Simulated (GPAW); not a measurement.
## LiRh: band structure with rSCAN

Crystal: LiRh.

```
CELL_PARAMETERS angstrom
2.65230 0.00000 0.00000
-1.32615 2.29696 0.00000
0.00000 0.00000 4.32660
ATOMIC_POSITIONS crystal
Rh 0.66667 0.33333 0.00000
Li 0.00000 0.00000 0.50000
```

The cell comes from a database or a generator and needn't be the stable form of this composition.

* Program: GPAW 26.7.0
* Task: band structure
* Functional: rSCAN
* Potentials or basis: GPAW PAW data sets (gpaw-data 1.2.1)
* Cutoff: 800 eV
* Basis: pw
* k mesh: 8 × 8 × 5
* Occupations: fermi-dirac, width 0.05 eV
* Spin: spin-orbit coupling, no magnetisation
* Maxiter: 150
* Band path: GMKGALHA,LM,KH
* Band points: 100
* spin axis theta (degrees): 90
* spin axis phi (degrees): 45
* Soc after scf: second variation without the xc potential

```
Pressure                : 0.4 GPa
Band gap along the path : none (metal or under the smearing width)
```

Stress tensor (GPa, compression positive):
```
0.44 0.00 0.00
0.00 0.44 0.00
0.00 0.00 0.36
```

Levels at the corners of the path, in eV from the Fermi level:
| point | band 12 | band 13 | band 14 | band 15 | band 16 | band 17 | band 18 | band 19 | band 20 |
| --- | --- | --- | --- | --- | --- | --- | --- | --- | --- |
| Γ | -2.18 | -1.85 | -1.85 | 0.23 | 0.23 | 0.43 | 0.43 | 0.89 | 0.89 |
| M | -2.06 | -0.40 | -0.40 | 1.71 | 1.71 | 1.78 | 1.78 | 5.33 | 5.33 |
| K | -2.32 | -2.26 | -2.20 | -1.61 | -1.60 | 4.43 | 4.47 | 5.59 | 5.59 |
| Γ | -2.18 | -1.85 | -1.85 | 0.23 | 0.23 | 0.43 | 0.43 | 0.89 | 0.89 |
| A | -2.17 | -2.03 | -2.03 | -1.84 | -1.84 | 0.20 | 0.20 | 0.39 | 0.39 |
| L | -0.80 | -0.44 | -0.44 | 1.72 | 1.72 | 2.07 | 2.07 | 2.72 | 2.72 |
| H | -2.35 | -2.19 | -2.14 | -0.63 | -0.63 | 3.98 | 3.98 | 6.56 | 6.61 |
| A | -2.17 | -2.03 | -2.03 | -1.84 | -1.84 | 0.20 | 0.20 | 0.39 | 0.39 |
| L | -0.80 | -0.44 | -0.44 | 1.72 | 1.72 | 2.07 | 2.07 | 2.72 | 2.72 |
| M | -2.06 | -0.40 | -0.40 | 1.71 | 1.71 | 1.78 | 1.78 | 5.33 | 5.33 |
| K | -2.32 | -2.26 | -2.20 | -1.61 | -1.60 | 4.43 | 4.47 | 5.59 | 5.59 |
| H | -2.35 | -2.19 | -2.14 | -0.63 | -0.63 | 3.98 | 3.98 | 6.56 | 6.61 |

Wall time 60 s on 1 thread of Intel(R) Xeon(R) 6975P-C (Granite Rapids), with other jobs on the host, peak memory 0.37 GiB.

Caveat: spin-orbit coupling was added after a scalar SCF, so levels and gaps hold it while energy, forces, pressure and moments don't; this program's spin-orbit splittings come out too wide for heavy elements; the PAW data sets were made with another functional, which shifts forces and pressure a little.
